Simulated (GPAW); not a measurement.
Crystal: AlFe3B.

```
Fe Al B
1.0
     3.82232    0.00000    0.00000
     0.00000    3.82232    0.00000
     0.00000    0.00000    3.82232
Fe Al B
3 1 1
Direct
  0.00000 0.00000 0.50000
  0.00000 0.50000 0.00000
  0.50000 0.00000 0.00000
  0.50000 0.50000 0.50000
  0.00000 0.00000 0.00000
```

The cell comes from a database or a generator and needn't be the stable form of this composition.

- Program: GPAW 26.7.0
- Task: relaxation of cell and atoms
- Functional: PBEsol
- Potentials or basis: PAW data sets generated in the run's folder for this functional
- Cutoff: 800 eV
- Basis: pw
- k mesh: 6 × 6 × 6
- Occupations: fermi-dirac, width 0.05 eV
- Spin: collinear spin, ferromagnetic start
- Starting moments: [3.0, 3.0, 3.0, 0.0, 0.0] μB

At the start: pressure -5.6 GPa; volume 11.17 Å³/atom.

Problem. Where does the relaxation end?

Solution. Over 3 steps the energy falls by 4.5 meV/atom and the volume is 10.85 Å³/atom (-2.9 %); space group Pm-3m (No. 221, to 0.05 Å); moment 4.06 μB per cell.

Step by step:
```tsv
step	energy change (eV)	largest force (eV/Å)	pressure (GPa)	volume (Å³)
1	0.0000	0.0000	-5.58	55.84
2	-0.0056	0.0000	-4.96	55.66
3	-0.0226	0.0000	0.17	54.23
```

Final structure:
```yaml
crystal:
  lattice:
    - [3.78518, 0.00000, 0.00000]
    - [0.00000, 3.78518, 0.00000]
    - [0.00000, 0.00000, 3.78518]
  atoms:
    - { symbol: Fe, position: [0.00000, 0.00000, 0.50000] }
    - { symbol: Fe, position: [0.00000, 0.50000, 0.00000] }
    - { symbol: Fe, position: [0.50000, 0.00000, 0.00000] }
    - { symbol: Al, position: [0.50000, 0.50000, 0.50000] }
    - { symbol: B, position: [0.00000, 0.00000, 0.00000] }
```

Caveat: each step starts from the last one's moments, so a moment once lost doesn't come back; the real-space grid changes only in steps as the cell moves.

The PBEsol cell relaxation behind this (5 atoms in its input) took 3.8 min on one thread of Intel Xeon Platinum 8259CL (Skylake/Cascade Lake). The host was shared with other jobs, which can slow a run.
